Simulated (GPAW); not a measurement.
# AgCl (silver chloride): a chain of runs

Wanted: a geometry optimisation (PBE-TS/dzp), then the harmonic vibrations (PBE-TS/dzp), then the excited states (TD-PBE/dzp) of AgCl (silver chloride). Input form: an ASE script.

The calculation is run with GPAW 26.7.0.

1 further run of the same task is left out (set aside as unsound or not needed). Runs told in other sessions of the task aren't counted.

**The experiment to reproduce.**

Huber and Herzberg, Constants of Diatomic Molecules quotes, for the gas: bond length 2.28079 Å.

The runs below are set against these values where they give the same quantity.

## (1) The structure to begin with

AgCl: 2 atoms, total charge 0, spin state singlet. As SMILES, `[Cl][Ag]`. All atoms were displaced at random from a relaxed shape. The run starts from this shape.

Bond lengths: Cl1–Ag2 2.366 Å.

## (2) A structure relaxation at PBE-TS/dzp (scalar-relativistic datasets) (run 1)

agcl.xyz reads:

```xyz
2

Cl     0.981091    -0.410803     0.474594
Ag    -1.038590     0.299884    -0.531847
```

run.py reads:

```python
from ase.calculators.vdwcorrection import vdWTkatchenko09prl
from ase.io import read, write
from ase.optimize import QuasiNewton
from gpaw import GPAW
from gpaw.analyse.hirshfeld import HirshfeldPartitioning
from gpaw.analyse.vdwradii import vdWradii
from gpaw.mpi import world

# Atomic positions
atoms = read("agcl.xyz")
atoms.center(vacuum=5.0)

# Calculator
calculator = GPAW(mode="lcao",
                  basis="dzp",
                  h=0.18,
                  xc="PBE",
                  occupations={"name": "fermi-dirac", "width": 0.02},
                  maxiter=150,
                  symmetry="off",
                  legacy_gpaw=True,
                  txt="agcl.txt")
atoms.calc = vdWTkatchenko09prl(HirshfeldPartitioning(calculator), vdWradii(atoms.get_chemical_symbols(), "PBE", world=world))

opt = QuasiNewton(atoms, trajectory="agcl.traj")
converged = opt.run(fmax=0.01, steps=40)
print("Converged:", converged)
print(f"Final energy            {atoms.get_potential_energy():.5f} eV")
print(f"r(Ag1-Cl0): {atoms.get_distance(1, 0):.4f} Ang")
write("relaxed.xyz", atoms)
```

Started as:

```console
$ python run.py > run.log
```

The log of the run:

```text
Step[ FC]     Time          Energy          fmax
BFGSLineSearch:    0[  0] hh:mm:ss       -2.666975       0.7743
BFGSLineSearch:    1[  2] hh:mm:ss       -2.699671       0.0286
BFGSLineSearch:    2[  3] hh:mm:ss       -2.699717       0.0168
BFGSLineSearch:    3[  9] hh:mm:ss       -2.700074       0.0398
BFGSLineSearch:    4[ 10] hh:mm:ss       -2.700142       0.0191
BFGSLineSearch:    5[ 12] hh:mm:ss       -2.700175       0.0145
BFGSLineSearch:    6[ 13] hh:mm:ss       -2.700198       0.0176
BFGSLineSearch:    7[ 14] hh:mm:ss       -2.700228       0.0071
Converged: True
Final energy            -2.70023 eV
r(Ag1-Cl0): 2.2844 Ang
```

agcl.txt:

```text
___ ___ ___ _ _ _
 |   |   |_  | | | |
 | | | | | . | | | |
 |__ |  _|___|_____|  26.7.0
 |___|_|

units:  Angstrom and eV
cores:  1
OpenMP: False

Versions:
  Python: 3.12.14
  ASE:    3.29.0
  Numpy:  2.5.5
  Scipy:  1.18.1
  Libxc:  7.0.0

        _gpaw.cpython-312-x86_64-linux-gnu.so

Input parameters:
  basis: dzp
  h: 0.18
  maxiter: 150
  mode: lcao
  occupations: {name: fermi-dirac,
                width: 0.02}
  symmetry: off
  xc: PBE

System changes: positions, numbers, cell, pbc, initial_charges, initial_magmoms

Initialize ...

species:
  Cl:
    name:    Chlorine
    Z:       17.0
    valence: 7
    core:    10
    charge:  0.0  # [|e|]
[... 69 lines left out ...]
Reference energy: -157152.775749  # eV
[... 4 lines left out ...]
 Maximum [total energy] change in last 3 cyles: 0.0005 eV / valence electron
[... 14 lines left out ...]
       k-points in crystal coordinates                weights
[... 118 lines left out ...]
Converged after 8 iterations.
[... 13 lines left out ...]
Free energy:     -2.666706
[... 42 lines left out ...]
Dipole moment: (-0.855139, 0.311242, -0.416352) |e|*Ang
[... 34 lines left out ...]
Energy:         -2.7002282778231885
[... 75 lines left out ...]
Total:                                                 55.465 100.0%
```

Run time: 56 s. Hardware: 1 thread of Intel Xeon 6975P-C (Granite Rapids), shared host; peak memory 0.64 GiB.

Steps, from the record of the run:

| step | energy from the first frame kept (eV) | largest force (eV/Å) |
| --- | --- | --- |
| 0 | 0.0000 | 0.7743 |
| 1 | -0.0327 | 0.0286 |
| 2 | -0.0327 | 0.0168 |
| 3 | -0.0331 | 0.0398 |
| 4 | -0.0332 | 0.0191 |
| 5 | -0.0332 | 0.0145 |
| 6 | -0.0332 | 0.0176 |
| 7 | -0.0333 | 0.0071 |

After the run. Bond lengths: Cl1–Ag2 2.284 Å.

## (3) The harmonic vibrations at PBE-TS/dzp (scalar-relativistic datasets, shape linear) (run 2)

relaxed.xyz reads:

```xyz
2
Lattice="12.019681 0.0 0.0 0.0 10.710687 0.0 0.0 0.0 11.006441" Properties=species:S:1:pos:R:3:forces:R:3 free_energy=-2.7002282778231885 energy=-2.7002282778231885 pbc="F F F"
Cl       6.98318032       4.99544799       5.97482976      -0.00004572       0.00691907       0.00174457
Ag       5.02995267       5.70443611       5.02567217      -0.00266426       0.00350485       0.00225893
```

run.py reads:

```python
from ase.calculators.vdwcorrection import vdWTkatchenko09prl
from ase.io import read
from ase.thermochemistry import IdealGasThermo
from ase.vibrations import Vibrations
from gpaw import GPAW
from gpaw.analyse.hirshfeld import HirshfeldPartitioning
from gpaw.analyse.vdwradii import vdWradii
from gpaw.mpi import world

# Geometry
mol = read("relaxed.xyz")

# Calculator
gpaw_calc = GPAW(mode="lcao",
                 basis="dzp",
                 h=0.18,
                 xc="PBE",
                 occupations={"name": "fermi-dirac", "width": 0.02},
                 convergence={"density": 1e-05},
                 maxiter=150,
                 symmetry="off",
                 legacy_gpaw=True,
                 txt="molecule.txt")
mol.calc = vdWTkatchenko09prl(HirshfeldPartitioning(gpaw_calc), vdWradii(mol.get_chemical_symbols(), "PBE", world=world))

energy = mol.get_potential_energy()
vib = Vibrations(mol, delta=0.01)
vib.run()
vib.summary()
freqs = vib.get_frequencies()
zpe = vib.get_zero_point_energy()

thermo = IdealGasThermo(vib_energies=vib.get_energies(), potentialenergy=energy, atoms=mol, geometry="linear",
                        symmetrynumber=1, spin=0.0, ignore_imag_modes=True)
H = thermo.get_enthalpy(298.15, verbose=False)
S = thermo.get_entropy(298.15, 100000.0, verbose=False)
G = thermo.get_gibbs_energy(temperature=298.15, pressure=100000.0)
```

Started as:

```console
$ python run.py
```

The log of the run:

```text
---------------------
  #    meV     cm^-1
---------------------
  0    0.6       5.0
  1    2.7      21.9
  2    7.4      59.5
  3   16.3     131.2
  4   17.0     136.8
  5   44.0     354.7
---------------------
Zero-point energy: 0.044 eV
Enthalpy components at T = 298.15 K:
===============================
Enthalpy components at T = 298.15 K:
===============================
E_pot                 -2.700 eV
E_ZPE                  0.022 eV
Cv_trans (0->T)        0.039 eV
Cv_rot (0->T)          0.026 eV
Cv_vib (0->T)          0.010 eV
-------------------------------
U                     -2.604 eV
===============================
(C_v -> C_p)           0.026 eV
-------------------------------
H                     -2.579 eV
===============================

Entropy components at T = 298.15 K and P = 100000.0 Pa:
=================================================
{"":15s}{"S":13s}     {"T*S:13s}
S_trans (1 bar)    0.0017700 eV/K        0.528 eV
S_rot              0.0007278 eV/K        0.217 eV
S_elec             0.0000000 eV/K        0.000 eV
S_vib              0.0000497 eV/K        0.015 eV
S (1 bar -> P)    -0.0000000 eV/K       -0.000 eV
-------------------------------------------------
S                  0.0025474 eV/K        0.760 eV
=================================================

Free energy components at T = 298.15 K and P = 100000.0 Pa:
=======================
    H         -2.579 eV
 -T*S         -0.760 eV
-----------------------
    G         -3.338 eV
=======================
```

molecule.txt:

```text
___ ___ ___ _ _ _
 |   |   |_  | | | |
 | | | | | . | | | |
 |__ |  _|___|_____|  26.7.0
 |___|_|

units:  Angstrom and eV
cores:  1
OpenMP: False

Versions:
  Python: 3.12.14
  ASE:    3.29.0
  Numpy:  2.5.5
  Scipy:  1.18.1
  Libxc:  7.0.0

        _gpaw.cpython-312-x86_64-linux-gnu.so

Input parameters:
  basis: dzp
  convergence: {density: 1e-05}
  h: 0.18
  maxiter: 150
  mode: lcao
  occupations: {name: fermi-dirac,
                width: 0.02}
  symmetry: off
  xc: PBE

System changes: positions, numbers, cell, pbc, initial_charges, initial_magmoms

Initialize ...

species:
  Cl:
    name:    Chlorine
    Z:       17.0
    valence: 7
    core:    10
[... 70 lines left out ...]
Reference energy: -157152.775749  # eV
[... 4 lines left out ...]
 Maximum [total energy] change in last 3 cyles: 0.0005 eV / valence electron
[... 14 lines left out ...]
       k-points in crystal coordinates                weights
[... 116 lines left out ...]
Converged after 10 iterations.
[... 13 lines left out ...]
Free energy:     -2.700011
[... 42 lines left out ...]
Dipole moment: (-0.854353, 0.310990, -0.411580) |e|*Ang
[... 34 lines left out ...]
Energy:         -2.7001400190122657
[... 75 lines left out ...]
Total:                                                 62.580 100.0%
```

Run time: 64 s. Hardware: 1 thread of Intel Xeon 6975P-C (Granite Rapids), shared host; peak memory 0.66 GiB.

## (4) The excited states at TD-PBE/dzp (scalar-relativistic datasets, restrict set) (run 3)

relaxed.xyz is that of step 3.

agcl.py reads:

```python
from ase.io import read
from ase.units import Hartree
from gpaw import GPAW
from gpaw.lrtddft import LrTDDFT

# Set up the molecule
system = read("relaxed.xyz")

# Ground state
gpaw_calc = GPAW(mode="lcao",
                 basis="dzp",
                 nbands="nao",
                 xc="PBE",
                 maxiter=150,
                 symmetry="off",
                 h=0.18,
                 legacy_gpaw=True,
                 txt="agcl.txt")
system.calc = gpaw_calc
system.get_potential_energy()

# Casida equation
lr = LrTDDFT(gpaw_calc, restrict={"jend": 15, "istart": 6}, txt="lr.txt")
lr.diagonalize()
energies = [x.get_energy() * Hartree for x in lr][:6]
strengths = [x.get_oscillator_strength()[0] for x in lr][:6]
for n, (e, f) in enumerate(zip(energies, strengths), 1):
    print(f'{n:3d} {e:8.3f} eV  f = {f:.4f}')
lr.analyse(range(4))
```

Started as:

```console
$ python3 -u agcl.py | tee agcl.out
```

The log of the run:

```text
1    2.419 eV  f = 0.0055
  2    2.422 eV  f = 0.0058
  3    3.426 eV  f = 0.0637
  4    4.139 eV  f = 0.0000
  5    4.139 eV  f = 0.0000
  6    4.726 eV  f = 0.0022
0: E=2.419 eV, f=0.0055404, (0.0042255,0.0017313,0.010664)
  10->12 u 0.0592
  11->12 u 0.939
  rest=0.0015
1: E=2.422 eV, f=0.0057681, (0.00022405,0.013846,0.0032342)
  10->12 u 0.94
  11->12 u 0.0593
  rest=0.000955
2: E=3.426 eV, f=0.063742, (0.1397,0.018535,0.032991)
  9->12 u 0.932
  10->13 u 0.0306
  11->14 u 0.0304
  rest=0.00662
3: E=4.139 eV, f=7.5457e-09, (8.3266e-09,8.2639e-10,1.3484e-08)
  8->12 u 1
  rest=0.000331
```

agcl.txt:

```text
___ ___ ___ _ _ _
 |   |   |_  | | | |
 | | | | | . | | | |
 |__ |  _|___|_____|  26.7.0
 |___|_|

units:  Angstrom and eV
cores:  1
OpenMP: False

Versions:
  Python: 3.12.14
  ASE:    3.29.0
  Numpy:  2.5.5
  Scipy:  1.18.1
  Libxc:  7.0.0

        _gpaw.cpython-312-x86_64-linux-gnu.so

Input parameters:
  basis: dzp
  h: 0.18
  maxiter: 150
  mode: lcao
  nbands: nao
  symmetry: off
  xc: PBE

System changes: positions, numbers, cell, pbc, initial_charges, initial_magmoms

Initialize ...

species:
  Cl:
    name:    Chlorine
    Z:       17.0
    valence: 7
    core:    10
    charge:  0.0  # [|e|]
    file:    Cl.PBE.gz
[... 72 lines left out ...]
Convergence criteria:
[... 5 lines left out ...]
 the SCF output indicates the quantity has converged.)
[... 71 lines left out ...]
Bands to converge: occupied
[... 57 lines left out ...]
Dipole moment: (-0.855000, 0.311226, -0.416271) |e|*Ang
[... 73 lines left out ...]
Converged after 3 iterations.
[... 13 lines left out ...]
Free energy:     -2.700011
[... 73 lines left out ...]
Memory usage: 550.72 MiB
```

lr.txt:

```text
Kohn-Sham single transitions

KSS 24 transitions (restrict={'jend': 15, 'istart': 6})
KSS TRK sum 1.2345 (1.45885,1.07574,1.16892)
KSS polarisabilities(l=0-3) 1.2345, 41.8757, 2616.01, 243555

Linear response TDDFT calculation

[... 114 lines left out ...]
Memory usage: 550.72 MiB
```

Wall time 41 s (1 thread of Intel Xeon 6975P-C (Granite Rapids), shared host); peak memory 0.54 GiB.

The roots found:

| excited state | energy (eV) | strength |
| --- | --- | --- |
| 1 | 2.419 | 0.0055 |
| 2 | 2.422 | 0.0058 |
| 3 | 3.426 | 0.0637 |
| 4 | 4.139 | 0.0000 |
| 5 | 4.139 | 0.0000 |
| 6 | 4.726 | 0.0022 |

## (5) What came out

| quantity | value |
| --- | --- |
| run 1, PBE-TS/dzp: energy as printed (from the program's reference atoms) | -2.7002 eV |
| run 1, PBE-TS/dzp: dipole moment | 4.81 D |
| run 1, PBE-TS/dzp: HOMO energy | -5.93 eV |
| run 1, PBE-TS/dzp: LUMO energy | -3.68 eV |
| run 1, PBE-TS/dzp: HOMO–LUMO gap | 2.24 eV |
| run 1, PBE-TS/dzp: bond length | 2.284 Å |
| run 1, PBE-TS/dzp: dispersion energy | -0.02 kJ/mol |
| run 2, PBE-TS/dzp: harmonic wavenumber | 355 cm⁻¹ |
| run 2, PBE-TS/dzp: zero-point energy | 2.1 kJ/mol |
| run 2, PBE-TS/dzp: ideal-gas entropy at 298.15 K and 100000 Pa (symmetry number 1 as used) | 58.7 cal/(mol K) |
| run 3, TD-PBE/dzp: energy as printed (from the program's reference atoms) | -2.7000 eV |
| run 3, TD-PBE/dzp: dipole moment (of the density that the program reports) | 4.81 D |
| run 3, TD-PBE/dzp: HOMO energy (PBE Kohn–Sham orbitals) | -5.93 eV |
| run 3, TD-PBE/dzp: LUMO energy (PBE Kohn–Sham orbitals) | -3.68 eV |
| run 3, TD-PBE/dzp: HOMO–LUMO gap (PBE Kohn–Sham orbitals) | 2.24 eV |
| run 3, TD-PBE/dzp: lowest singlet excitation energy | 2.42 eV |

The optimisation (run 1, PBE-TS/dzp) took 7 steps and changed the energy by -0.033 eV. At PBE-TS/dzp: The measured bond length is 2.281 Å (Huber and Herzberg, Constants of Diatomic Molecules); the computed value is 0.004 Å (0.2 %) too high. The one mode (run 2, PBE-TS/dzp) is real, so the shape is a minimum at this level. The brightest of the 6 transitions from the ground state lies at 3.43 eV (362 nm, f = 0.064); the lowest, at 2.42 eV, has f = 0.006.
